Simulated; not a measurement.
# LaZnSbO: further runs on the relaxed cell, part 3 of 4

Aim: for LaZnSbO, relax it again with other functionals.

DFT PBE, scalar-relativistic, plane waves, PAW. Earlier steps stand in the parts before. Steps at another level of theory say so in their titles or inputs.

### Step 4. Relaxing with LDA

input.yaml reads:

```yaml
crystal:
  lattice:
    - [4.2471408166, 0.0, 0.0]
    - [0.0, 4.2471408166, 0.0]
    - [0.0, 0.0, 9.6509537995]
  atoms:
    - { symbol: La, position: [0.0, 0.5, 0.8804096972] }
    - { symbol: La, position: [0.5, 0.0, 0.1195903028] }
    - { symbol: Zn, position: [0.0, 0.0, 0.5] }
    - { symbol: Zn, position: [0.5, 0.5, 0.5] }
    - { symbol: Sb, position: [0.5, 0.0, 0.6796498826] }
    - { symbol: Sb, position: [0.0, 0.5, 0.3203501174] }
    - { symbol: O, position: [0.5, 0.5, 0.0] }
    - { symbol: O, position: [0.0, 0.0, 0.0] }
basis:
  ecutwfc: 420
kpoints:
  mp_grid: { grid: [8, 8, 4] }
hamiltonian:
  xc: lda
scf:
  occupations: { method: gaussian, width: 0.1 }
output:
  forces: true
  stress: true
  eigenvalues: true
relax:
  adjacent_minimum: "off"
  f_tol: 0.005
  max_steps: 50
  cell: { stress_tol: 0.05 }
```

Launch:

```bash
$ dft run input.yaml --threads 4 --pin off --max-ram 10240MiB --backend cpu --events-out ev --progress --plain --runs-dir out
```

The program printed:

```text
Warning: RAYON_NUM_THREADS=4 ignored (pool sized by the plan → 4); use --threads N
Engine: dft, x86_64-unknown-linux-gnu
Pseudopotentials: kind: paw
Pseudopotential: La, paw, valence charge 11, recommended cutoff 420 eV (normal), La.paw
Pseudopotential: Zn, paw, valence charge 12, recommended cutoff 420 eV (normal), Zn.paw
Pseudopotential: Sb, paw, valence charge 15, recommended cutoff 420 eV (normal), Sb.paw
Pseudopotential: O, paw, valence charge 6, recommended cutoff 420 eV (normal), O.paw
Functional definition: SPW92
  exchange = slater_x
  correlation = pw_c
Crystal: 8 atoms, lattice volume = 174.086 Å³
Basis set: ecut = 420 eV, 3385 PW (Γ)
Bands: 53, of which v1, the nominal top of the filled ones, is band 44 counted from 1 (43 counted from 0)
Symmetry: 16 space group operations
Space group: P4/nmm (ITA 129), of the structure as read, at distance tolerance 5.6e-5 Å
k-points: 45 of 256
Non-local potential: La, projectors of the file, l = 0: 3, l = 1: 2, l = 2: 2, l = 3: 3
Non-local potential: Zn, projectors of the file, l = 0: 2, l = 1: 2, l = 2: 3, l = 3: 1
Non-local potential: Sb, projectors of the file, l = 0: 2, l = 1: 2, l = 2: 2, l = 3: 2
Non-local potential: O, projectors of the file, l = 0: 2, l = 1: 2, l = 2: 1
PAW form: soft (Blöchl's): semilocal exchange-correlation on the pseudo side does not see the compensation charge
PAW frozen core: La, regenerated for the run's functional, and the local potential with it (the file was generated under x = pbe(κ = 0.804, μ = 0.2195149727645171), c = pbe(β = 0.06672455060314922))
PAW frozen core: Zn, regenerated for the run's functional, and the local potential with it (the file was generated under x = pbe(κ = 0.804, μ = 0.2195149727645171), c = pbe(β = 0.06672455060314922))
PAW frozen core: Sb, regenerated for the run's functional, and the local potential with it (the file was generated under x = pbe(κ = 0.804, μ = 0.2195149727645171), c = pbe(β = 0.06672455060314922))
PAW frozen core: O, regenerated for the run's functional, and the local potential with it (the file was generated under x = pbe(κ = 0.804, μ = 0.2195149727645171), c = pbe(β = 0.06672455060314922))
PAW one-centre angular grid: La, 590 points (default); XC on 64 Gauss nodes
PAW one-centre angular grid: Zn, 590 points (default); XC on 64 Gauss nodes
PAW one-centre angular grid: Sb, 590 points (default); XC on 64 Gauss nodes
PAW one-centre angular grid: O, 110 points (default); XC on 64 Gauss nodes
Initial density: superposition of atomic densities (neutral atoms: chi_scale 0, normalization atom), corrected by the library's trained network
Initial wavefunctions: pseudopotential atomic-orbital guess
Functional: x = slater, c = lda
SCF iter   1: F=—  HF=-32435.988247 eV  |F-HF|=—  |Δ(HF+E_count)|=         —  Δρ=1.01e-2  dr2=1.46e-1  ethr=1.77e-3  ⟨swp⟩=8.3  Hψ=11018  notcnv=0
preconditioner: auto → Resta (q_TF=auto, 2.435 Å⁻¹)  ε∞=6.0  [insulator: Δε(μ)=0.421 eV  Ē_g=10.107 eV  σ=0.100 eV  W_gap=0.57  n_scr=38 (ndim 8)  ℏωp=22.5 eV  f_vac=0.002  D(μ)=0.60/eV (n_scr^D=2)  ε∞_Penn≈6.0]
SCF iter   2: F=—  HF=-32435.962417 eV  |F-HF|=—  |Δ(HF+E_count)|=   2.58e-2  Δρ=4.57e-3  dr2=2.13e-2  ethr=1.66e-4  ⟨swp⟩=3.1  Hψ=4542  notcnv=0  defer=200
SCF iter   3: F=—  HF=-32435.958371 eV  |F-HF|=—  |Δ(HF+E_count)|=   4.05e-3  Δρ=2.02e-3  dr2=3.40e-3  ethr=2.42e-5  ⟨swp⟩=2.0  Hψ=4080  notcnv=0  defer=200
SCF iter   4: F=—  HF=-32435.958075 eV  |F-HF|=—  |Δ(HF+E_count)|=   2.96e-4  Δρ=4.17e-4  dr2=2.21e-4  ethr=3.86e-6  ⟨swp⟩=2.4  Hψ=4107  notcnv=0  defer=200
SCF iter   5: F=—  HF=-32435.958081 eV  |F-HF|=—  |Δ(HF+E_count)|=   6.07e-6  Δρ=1.49e-4  dr2=2.58e-5  ethr=2.51e-7  ⟨swp⟩=2.1  Hψ=3246  notcnv=0  defer=200
SCF iter   6: F=—  HF=-32435.958076 eV  |F-HF|=—  |Δ(HF+E_count)|=   5.21e-6  Δρ=7.04e-5  dr2=6.72e-6  ethr=2.93e-8  ⟨swp⟩=2.0  Hψ=4089  notcnv=0  defer=200
SCF iter   7: F=—  HF=-32435.958073 eV  |F-HF|=—  |Δ(HF+E_count)|=   2.70e-6  Δρ=2.05e-5  dr2=6.86e-7  ethr=7.63e-9  ⟨swp⟩=2.0  Hψ=3367  notcnv=0  defer=200
SCF iter   8: F=-32435.958073 eV  HF=-32435.958073 eV  |F-HF|=5.69e-9  |Δ(HF+E_count)|=   6.78e-8  Δρ=4.02e-6  dr2=2.57e-8  ethr=1.14e-10  ⟨swp⟩=14.7  Hψ=13389  notcnv=0
SCF 1 converged in 8 iterations: F = -32435.958073 eV  dr2 = 2.57e-8
relax step   1: F+E_penalty+E_count = -32435.95807341 eV  Δ(F+E_penalty+E_count) = +0.000e0 eV  max|allowed force component| = 4.336e-1 eV/Å  Δτ_max = 0.0000 Å  P = -5.948 GPa  Ω = 174.086 Å³  (8 SCF iters, dr2 threshold 1.00e-7 eV, accepted)
Crystal: 8 atoms, lattice volume = 151.619 Å³
Basis set: ecut = 420 eV, 2991 PW (Γ)
Initial density: handed on by an earlier stage of this run
Initial wavefunctions: those handed on with the density
iter 1 solved again at ethr=1.87e-4 eV; its pass at ethr=3.10e-3 eV (dr2=1.65e-1 eV) is discarded
SCF iter   1: F=—  HF=-32436.144822 eV  |F-HF|=—  |Δ(HF+E_count)|=         —  Δρ=8.25e-3  dr2=1.66e-1  ethr=1.87e-4  ⟨swp⟩=1.3  Hψ=14646  notcnv=0
preconditioner: auto → Kerker (q_TF=auto, 2.492 Å⁻¹)  [metal: Δε(μ)=0.092 eV  Ē_g=10.628 eV  σ=0.100 eV  W_gap=0.42  n_scr=38 (ndim 8)  ℏωp=24.1 eV  f_vac=0.000  D(μ)=0.44/eV (n_scr^D=2)]
SCF iter   2: F=—  HF=-32436.110173 eV  |F-HF|=—  |Δ(HF+E_count)|=   3.46e-2  Δρ=4.39e-3  dr2=5.85e-2  ethr=1.87e-4  ⟨swp⟩=3.2  Hψ=4009  notcnv=0
SCF iter   3: F=—  HF=-32436.097237 eV  |F-HF|=—  |Δ(HF+E_count)|=   1.29e-2  Δρ=3.31e-3  dr2=2.30e-2  ethr=6.65e-5  ⟨swp⟩=2.2  Hψ=4053  notcnv=0  defer=1
SCF iter   4: F=—  HF=-32436.089455 eV  |F-HF|=—  |Δ(HF+E_count)|=   7.78e-3  Δρ=1.15e-3  dr2=5.61e-3  ethr=2.62e-5  ⟨swp⟩=2.1  Hψ=3913  notcnv=0  defer=2
SCF iter   5: F=—  HF=-32436.088717 eV  |F-HF|=—  |Δ(HF+E_count)|=   7.38e-4  Δρ=8.07e-4  dr2=2.05e-3  ethr=6.38e-6  ⟨swp⟩=2.1  Hψ=3689  notcnv=0  defer=2
SCF iter   6: F=—  HF=-32436.088301 eV  |F-HF|=—  |Δ(HF+E_count)|=   4.17e-4  Δρ=2.88e-4  dr2=8.54e-4  ethr=2.33e-6  ⟨swp⟩=2.0  Hψ=3809  notcnv=0  defer=2
SCF iter   7: F=—  HF=-32436.088172 eV  |F-HF|=—  |Δ(HF+E_count)|=   1.29e-4  Δρ=1.34e-4  dr2=1.38e-4  ethr=9.71e-7  ⟨swp⟩=2.1  Hψ=2714  notcnv=0  defer=2
SCF iter   8: F=—  HF=-32436.088144 eV  |F-HF|=—  |Δ(HF+E_count)|=   2.78e-5  Δρ=4.41e-5  dr2=5.39e-6  ethr=1.57e-7  ⟨swp⟩=2.0  Hψ=3044  notcnv=0  defer=16
SCF iter   9: F=—  HF=-32436.088145 eV  |F-HF|=—  |Δ(HF+E_count)|=   6.28e-7  Δρ=2.07e-5  dr2=8.82e-7  ethr=6.12e-9  ⟨swp⟩=2.0  Hψ=3440  notcnv=0  defer=28
SCF iter  10: F=-32436.088145 eV  HF=-32436.088145 eV  |F-HF|=4.94e-9  |Δ(HF+E_count)|=   1.02e-7  Δρ=4.04e-6  dr2=2.68e-8  ethr=9.09e-10  ⟨swp⟩=13.5  Hψ=11589  notcnv=0
the search or the solves at the SCF's close seem to have found levels that the self-consistency loop had missed (the run counts 1). By its estimate they hold under 1e-12 electrons; where the run keeps them, the occupations were computed again with them
SCF 2 converged in 10 iterations: F = -32436.088145 eV  dr2 = 2.68e-8
relax step   2: F+E_penalty+E_count = -32436.08814456 eV  Δ(F+E_penalty+E_count) = -1.301e-1 eV  max|allowed force component| = 5.521e-1 eV/Å  Δτ_max = 0.0553 Å  P = +5.614 GPa  Ω = 151.619 Å³  energy of the carried Pulay correction = +3.165e-2 eV  (10 SCF iters, dr2 threshold 8.00e-7 eV, accepted)
Crystal: 8 atoms, lattice volume = 162.013 Å³
Basis set: ecut = 420 eV, 3143 PW (Γ)
iter 1 solved again at ethr=5.97e-5 eV; its pass at ethr=3.10e-3 eV (dr2=5.25e-2 eV) is discarded
SCF iter   1: F=—  HF=-32436.240042 eV  |F-HF|=—  |Δ(HF+E_count)|=         —  Δρ=4.23e-3  dr2=5.38e-2  ethr=5.97e-5  ⟨swp⟩=2.0  Hψ=13178  notcnv=0
preconditioner: auto → Resta (q_TF=auto, 2.464 Å⁻¹)  ε∞=5.8  [insulator: Δε(μ)=0.413 eV  Ē_g=10.602 eV  σ=0.100 eV  W_gap=0.51  n_scr=38 (ndim 8)  ℏωp=23.3 eV  f_vac=0.002  D(μ)=0.56/eV (n_scr^D=2)  ε∞_Penn≈5.8]
SCF iter   2: F=—  HF=-32436.226359 eV  |F-HF|=—  |Δ(HF+E_count)|=   1.37e-2  Δρ=2.26e-3  dr2=1.30e-2  ethr=5.97e-5  ⟨swp⟩=3.0  Hψ=4130  notcnv=0
SCF iter   3: F=—  HF=-32436.222902 eV  |F-HF|=—  |Δ(HF+E_count)|=   3.46e-3  Δρ=1.61e-3  dr2=4.40e-3  ethr=1.47e-5  ⟨swp⟩=2.0  Hψ=4037  notcnv=0
SCF iter   4: F=—  HF=-32436.221236 eV  |F-HF|=—  |Δ(HF+E_count)|=   1.67e-3  Δρ=4.21e-4  dr2=3.29e-4  ethr=5.00e-6  ⟨swp⟩=2.0  Hψ=3882  notcnv=0
SCF iter   5: F=—  HF=-32436.221194 eV  |F-HF|=—  |Δ(HF+E_count)|=   4.24e-5  Δρ=2.34e-4  dr2=7.48e-5  ethr=3.73e-7  ⟨swp⟩=2.0  Hψ=4404  notcnv=0  defer=1
SCF iter   6: F=—  HF=-32436.221177 eV  |F-HF|=—  |Δ(HF+E_count)|=   1.72e-5  Δρ=8.49e-5  dr2=1.11e-5  ethr=8.51e-8  ⟨swp⟩=2.0  Hψ=3812  notcnv=0  defer=1
SCF iter   7: F=-32436.221175 eV  HF=-32436.221175 eV  |F-HF|=8.42e-8  |Δ(HF+E_count)|=   1.60e-6  Δρ=2.06e-5  dr2=6.74e-7  ethr=9.09e-10  ⟨swp⟩=9.8  Hψ=13036  notcnv=0
SCF 3 converged in 7 iterations: F = -32436.221175 eV  dr2 = 6.74e-7
relax step   3: F+E_penalty+E_count = -32436.22117494 eV  Δ(F+E_penalty+E_count) = -1.330e-1 eV  max|allowed force component| = 4.103e-2 eV/Å  Δτ_max = 0.0556 Å  P = -0.535 GPa  Ω = 162.013 Å³  energy of the carried Pulay correction = +1.648e-2 eV  (7 SCF iters, dr2 threshold 8.00e-7 eV, accepted)
[... 12 lines left out ...]
relax step   4: F+E_penalty+E_count = -32436.22722095 eV  Δ(F+E_penalty+E_count) = -6.046e-3 eV  max|allowed force component| = 5.446e-2 eV/Å  Δτ_max = 0.0172 Å  P = -0.185 GPa  Ω = 160.519 Å³  energy of the carried Pulay correction = +1.860e-2 eV  (7 SCF iters, dr2 threshold 8.00e-7 eV, accepted)
[... 11 lines left out ...]
relax step   5: F+E_penalty+E_count = -32436.22786144 eV  Δ(F+E_penalty+E_count) = -6.405e-4 eV  max|allowed force component| = 1.385e-2 eV/Å  Δτ_max = 0.0038 Å  P = +0.007 GPa  Ω = 160.342 Å³  energy of the carried Pulay correction = +1.885e-2 eV  (6 SCF iters, dr2 threshold 1.99e-7 eV, accepted)
[... 12 lines left out ...]
relax step   6: F+E_penalty+E_count = -32436.22802134 eV  Δ(F+E_penalty+E_count) = -1.599e-4 eV  max|allowed force component| = 4.342e-3 eV/Å  Δτ_max = 0.0004 Å  P = +0.002 GPa  Ω = 160.324 Å³  energy of the carried Pulay correction = +1.888e-2 eV  (7 SCF iters, dr2 threshold 2.37e-8 eV, accepted)
[... 13 lines left out ...]
relax step   7: F+E_penalty+E_count = -32436.21496992 eV  Δ(F+E_penalty+E_count) = +1.305e-2 eV  max|allowed force component| = 4.631e-3 eV/Å  Δτ_max = 0.0000 Å  P = -0.121 GPa  Ω = 160.324 Å³  stress off target by 1.33e-1 GPa  SCF on the basis re-selected at this cell (its energy is not comparable with the rows above)  (9 SCF iters)
[... 11 lines left out ...]
relax step   8: F+E_penalty+E_count = -32436.21546988 eV  Δ(F+E_penalty+E_count) = -5.000e-4 eV  max|allowed force component| = 7.809e-4 eV/Å  Δτ_max = 0.0015 Å  P = -0.001 GPa  Ω = 160.052 Å³  energy of the carried Pulay correction = +3.924e-4 eV  (6 SCF iters, dr2 threshold 4.40e-8 eV, accepted)
iter 1 solved again at ethr=1.60e-6 eV; its pass at ethr=3.10e-3 eV (dr2=1.40e-3 eV) is discarded
SCF iter   1: F=—  HF=-32436.215083 eV  |F-HF|=—  |Δ(HF+E_count)|=         —  Δρ=1.02e-5  dr2=4.69e-8  ethr=1.60e-6  ⟨swp⟩=3.6  Hψ=17746  notcnv=0
eigensolver tolerance schedule: the retry pair's looser diagonalisation over-reported the residual by 29932.13 of it (diagonalisation noise at an unbounded share of the residual, at the tolerance the schedule requests for it); recorded, not acted on — ethr = c·dr2/N_el stays at c = 1.0e-1
preconditioner: auto → Kerker (q_TF=auto, 2.469 Å⁻¹)  [metal: Δε(μ)=0.031 eV  Ē_g=10.549 eV  σ=0.100 eV  W_gap=0.17  n_scr=38 (ndim 8)  ℏωp=23.5 eV  f_vac=0.001  D(μ)=0.53/eV (n_scr^D=2)]
SCF iter   2: F=—  HF=-32436.215082 eV  |F-HF|=—  |Δ(HF+E_count)|=   8.22e-7  Δρ=5.26e-6  dr2=3.64e-8  ethr=5.33e-11  ⟨swp⟩=3.6  Hψ=6647  notcnv=0
SCF iter   3: F=—  HF=-32436.215082 eV  |F-HF|=—  |Δ(HF+E_count)|=  5.38e-10  Δρ=2.51e-6  dr2=1.54e-8  ethr=4.14e-11  ⟨swp⟩=2.2  Hψ=3251  notcnv=0
SCF iter   4: F=—  HF=-32436.215082 eV  |F-HF|=—  |Δ(HF+E_count)|=  4.29e-10  Δρ=1.83e-6  dr2=8.89e-9  ethr=1.74e-11  ⟨swp⟩=2.0  Hψ=3057  notcnv=0
SCF iter   5: F=—  HF=-32436.215082 eV  |F-HF|=—  |Δ(HF+E_count)|=   1.39e-9  Δρ=4.65e-7  dr2=3.19e-9  ethr=1.01e-11  ⟨swp⟩=2.0  Hψ=3219  notcnv=0
SCF iter   6: F=—  HF=-32436.215082 eV  |F-HF|=—  |Δ(HF+E_count)|=  5.35e-10  Δρ=2.04e-7  dr2=4.89e-10  ethr=3.62e-12  ⟨swp⟩=2.0  Hψ=2851  notcnv=0
SCF iter   7: F=—  HF=-32436.215082 eV  |F-HF|=—  |Δ(HF+E_count)|=  1.09e-10  Δρ=1.25e-7  dr2=8.17e-11  ethr=1.00e-12  ⟨swp⟩=2.0  Hψ=3011  notcnv=0
SCF iter   8: F=-32436.215082 eV  HF=-32436.215082 eV  |F-HF|=1.09e-11  |Δ(HF+E_count)|=  7.28e-12  Δρ=4.78e-8  dr2=8.92e-12  ethr=1.00e-12  ⟨swp⟩=6.0  Hψ=8657  notcnv=0
SCF 9 converged in 8 iterations: F = -32436.215082 eV  dr2 = 8.92e-12
relax step   9: F+E_penalty+E_count = -32436.21508238 eV  Δ(F+E_penalty+E_count) = +3.875e-4 eV  max|allowed force component| = 8.307e-4 eV/Å  Δτ_max = 0.0000 Å  P = -0.003 GPa  Ω = 160.052 Å³  stress off target by 4.46e-3 GPa  SCF on the basis re-selected at this cell (its energy is not comparable with the rows above)  (8 SCF iters)
basis re-selected at this cell: Δ(F+E_penalty+E_count) = +3.875e-4 eV, ΔP = -0.002 GPa vs the last step (what re-selecting the basis moved, of the pressure what is left beyond the Pulay correction that the steps carried, after the strain that the cell walked since its last selection, with what the two solves' SCF thresholds leave and, on support functions, any second-order correction that the steps lacked; it is no measure of the basis error at this ecutwfc). This SCF's stress stands 4.46e-3 GPa from its target on what of the cell is left free (relax.cell.stress_tol is 5.00e-2 GPa) and its largest allowed force component is 8.31e-4 eV/Å (relax.f_tol is 5.00e-3 eV/Å): within both
SCF converged after 8 iterations
Free energy (F): -32436.215082 eV
Harris-Foulkes:  -32436.215082 eV  (|F-HF|=1.09e-11)
Internal energy: -32436.212412 eV  (E = F + TS)
E sigma→0 (E₀):  -32436.213747 eV
Entropy (-TS):   -0.002670 eV (-0.334 meV/atom)
Fermi energy:    11.680667 eV
--- Per-component energies (eV) ---
  E_band       = -225.111822
  E_kinetic    = 1422.101191
  E_local      = -8153.741378  (includes V_loc(G=0)·N_el)
  E_nonlocal   = 2266.430811
  E_hartree    = 3514.104343
  E_xc         = -974.066777
  E_vxc        = -790.288758  (∫ρ·V_xc dr)
  E_paw        = -23150.064125  (= ΣΔE_a)
  E_vpaw       = -1997.826635  (= ΣTr[D̂ρ^β])
  E_aug_tail   = 0.004268  (compensation charges beyond the density's cutoff)
  E_ewald      = -7366.051949
  E_core_change = 5.071205  (= ΣΔE_core)
  E_smearing   = -0.002670  (= −TS)
  E_closure    = -0.000000  (closes the sum)
  Σ components = -32436.215082   (vs F -32436.215082, Δ=0.00e0)
--- Forces (eV/Å), atoms counted from 1 ---
  atom   1  La     0.00000000     0.00000000    -0.00083069
  atom   2  La     0.00000000     0.00000000     0.00083069
  atom   3  Zn     0.00000000     0.00000000    -0.00000000
  atom   4  Zn     0.00000000     0.00000000     0.00000000
  atom   5  Sb     0.00000000     0.00000000    -0.00029772
  atom   6  Sb     0.00000000     0.00000000     0.00029772
  atom   7  O      0.00000000     0.00000000    -0.00000000
  atom   8  O      0.00000000     0.00000000     0.00000000
  max |Σ_I F_I| component: 1.08e-19 eV/Å
--- Stress (GPa, compression-positive) ---
       -0.001711       0.000000       0.000000
        0.000000      -0.001711       0.000000
        0.000000       0.000000      -0.004458
  P = ⅓ Tr σ = -0.0026 GPa (-0.026 kbar)
--- Band table (eV; the first three rows and the last of 45) ---
  k-point 0: bands = ["-20.9069", "-20.6617", "-16.8923", "-16.8923", "-16.8901", "-16.8901", "-16.8787", "-16.8772", "-16.8738", "-16.8737", "-16.8656", "-16.8645", "-7.8339", "-6.6593", "-4.8471", "-4.8471", "-4.3807", "-4.2615", "-4.2615", "-3.1411", "0.3146", "1.5779", "3.4998", "3.6121", "3.6493", "3.6493", "3.7325", "3.9723", "3.9723", "4.0277", "4.1083", "4.3106", "6.2069", "6.5779", "6.8724", "6.9142", "6.9142", "7.8747", "7.8747", "9.4972", "9.4972", "10.9271", "11.4986", "11.6859", "11.6859", "12.8639", "13.2516", "13.5793", "13.6117", "13.8644", "13.9415", "13.9415", "14.0387"]
  k-point 1: bands = ["-20.9069", "-20.6617", "-16.8923", "-16.8923", "-16.8901", "-16.8901", "-16.8787", "-16.8772", "-16.8738", "-16.8737", "-16.8656", "-16.8645", "-7.8337", "-6.6593", "-4.8471", "-4.8471", "-4.3854", "-4.2615", "-4.2615", "-3.1328", "0.3038", "1.5937", "3.4998", "3.6063", "3.6491", "3.6491", "3.7476", "3.9723", "3.9723", "4.0274", "4.1083", "4.3106", "5.8005", "6.5784", "6.9226", "6.9226", "7.5104", "7.8488", "7.8488", "9.5483", "9.5483", "10.4660", "11.5663", "11.6067", "11.6067", "12.8890", "12.9522", "13.5793", "13.7720", "13.9493", "13.9865", "13.9865", "14.0569"]
  k-point 2: bands = ["-20.9069", "-20.6617", "-16.8923", "-16.8923", "-16.8901", "-16.8901", "-16.8787", "-16.8772", "-16.8739", "-16.8736", "-16.8656", "-16.8645", "-7.8335", "-6.6593", "-4.8471", "-4.8471", "-4.3901", "-4.2615", "-4.2615", "-3.1246", "0.2932", "1.6094", "3.4998", "3.6012", "3.6488", "3.6488", "3.7630", "3.9722", "3.9722", "4.0270", "4.1083", "4.3106", "5.5719", "6.5794", "6.9318", "6.9318", "7.8236", "7.8236", "8.0843", "9.6010", "9.6010", "9.9261", "11.5280", "11.5280", "11.6503", "12.7245", "12.9388", "13.5793", "13.8489", "13.9566", "14.0141", "14.0141", "14.0654"]
  k-point 44: bands = ["-20.7010", "-20.7010", "-16.8957", "-16.8957", "-16.8915", "-16.8915", "-16.8698", "-16.8698", "-16.8676", "-16.8676", "-16.8653", "-16.8653", "-8.4094", "-8.4094", "-4.7046", "-4.7046", "-4.5593", "-4.5593", "-2.3958", "-2.3958", "1.8774", "1.8774", "3.5451", "3.5451", "3.8886", "3.8886", "3.9131", "3.9131", "4.0277", "4.0277", "4.2284", "4.2284", "6.4550", "6.4550", "6.5335", "6.5335", "7.6058", "7.6058", "8.2142", "8.2142", "8.2880", "8.2880", "8.8666", "8.8666", "12.6439", "12.6439", "13.1333", "13.1333", "13.7732", "13.7732", "13.9945", "13.9945", "13.9959"]
--- Relaxed structure (7 steps of the walk, 7 accepted, 2 SCFs on fresh bases) ---
  F+E_penalty+E_count = -32436.21508238 eV   max|allowed force component| = 8.307e-4 eV/Å   (the final SCF, on the basis selected at the relaxed cell)
  cell:  # Å, volume = 160.0516 Å³
    - [4.149691385619635, -6.866844944743685e-34, 0.0]
    - [-6.866844944743685e-34, 4.149691385619635, 0.0]
    - [0.0, 0.0, 9.294549996412934]
  atoms:
    - { symbol: La, position: [-8.148200208702293e-35, 0.5, 0.8767088751503088] }
    - { symbol: La, position: [0.5, -2.781016158187523e-35, 0.12329112484969125] }
    - { symbol: Zn, position: [4.888920125221376e-35, 9.033874144430803e-36, 0.5] }
    - { symbol: Zn, position: [0.5, 0.5, 0.5] }
    - { symbol: Sb, position: [0.5, -3.719830530059766e-36, 0.681121592801599] }
    - { symbol: Sb, position: [1.948482658602722e-34, 0.5, 0.3188784071984012] }
    - { symbol: O, position: [0.5, 0.5, -1.2472406771902531e-36] }
    - { symbol: O, position: [-1.239943510019914e-34, -2.2141848393212754e-35, 8.730684740331771e-36] }
```

It took 3.8 min on 4 threads of AMD EPYC (Zen 3), shared host; peak memory 0.82 GiB.

Step by step:

```csv
step,E - E(step 1) (eV/cell),largest force component (eV/Å),pressure (GPa),volume (Å³)
1,0.0000,0.4336,-5.95,174.09
2,-0.1301,0.5521,5.61,151.62
3,-0.2631,0.0410,-0.53,162.01
4,-0.2691,0.0545,-0.19,160.52
5,-0.2698,0.0138,0.01,160.34
6,-0.2699,0.0043,0.00,160.32
7,-0.2569,0.0046,-0.12,160.32
8,-0.2574,0.0008,0.00,160.05
9,-0.2570,0.0008,0.00,160.05
```

Step 1 is the start. Steps 7, 9 each repeat the geometry before them on a plane-wave basis chosen anew, so the energy can jump there without any move.

|  | before | after | change |
| --- | --- | --- | --- |
| a (Å) | 4.247 | 4.150 | -2.3 % |
| b (Å) | 4.247 | 4.150 | -2.3 % |
| c (Å) | 9.651 | 9.295 | -3.7 % |
| volume (Å³/atom) | 21.76 | 20.01 | -8.1 % |
| shortest distance (Å) | 2.417 | 2.370 | -1.9 % |
| space group (0.01 Å) | P4/nmm | P4/nmm | same |

The run keeps the 16 symmetry operations of the start, so it could not have lowered the symmetry.

[end of part 3 of 4]
